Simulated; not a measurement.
# GaP: single points about a listed cell

Method: DFT PBEsol, scalar-relativistic, plane waves, PAW.

### Step 1. Starting point

It takes space group F-43m (No. 216, cubic). The conventional cell has a = 5.450 Å, b = 5.450 Å, c = 5.450 Å, α = 90.00°, β = 90.00°, γ = 90.00°. Ga (site symmetry -43m) is surrounded by 4 P at 2.36 Å. Around P (site symmetry -43m) lie 4 Ga at 2.36 Å.

Coordinates:

```cif
data_structure
_symmetry_space_group_name_H-M 'F-43m'
_symmetry_Int_Tables_number 216
_cell_length_a 5.4505
_cell_length_b 5.4505
_cell_length_c 5.4505
_cell_angle_alpha 90.000
_cell_angle_beta 90.000
_cell_angle_gamma 90.000
_cell_volume 161.92
loop_
_atom_site_label
_atom_site_type_symbol
_atom_site_symmetry_multiplicity
_atom_site_Wyckoff_symbol
_atom_site_fract_x
_atom_site_fract_y
_atom_site_fract_z
_atom_site_occupancy
Ga1 Ga 4 a 0.00000 0.00000 0.00000 1
P1 P 4 c 0.25000 0.25000 0.25000 1
```

The structure comes from the Crystallography Open Database.

### Step 2. A random distortion

Against the listed cell: strain xx, yy, zz, yz, xz, xy = +2.5, +1.1, +0.8, +0.4, -0.1, -0.1 %; atoms moved by 0.10 Å root mean square, at most 0.10 Å.

input.yaml

```yaml
crystal:
  lattice:
    - [-0.00566852, 2.7666465475, 2.75871607]
    - [2.7880670125, 0.0098381525, 2.7432093975]
    - [2.7905742425, 2.753647105, 0.0073309225]
  atoms:
    - { symbol: Ga, position: [-0.0062544721, 0.0139051463, 0.0194642693] }
    - { symbol: P, position: [0.7562544721, 0.7360948537, 0.7305357307] }
basis:
  ecutwfc: 420
kpoints:
  mp_grid: { grid: [8, 8, 8] }
hamiltonian:
  xc: pbesol
scf:
  occupations: { method: gaussian, width: 0.02 }
output:
  forces: true
  stress: true
  eigenvalues: true
  populations: true
```

What time and memory should one allow on 1 thread of an Arm CPU, shared host?

About 14 s, with a peak of 0.43 GiB.
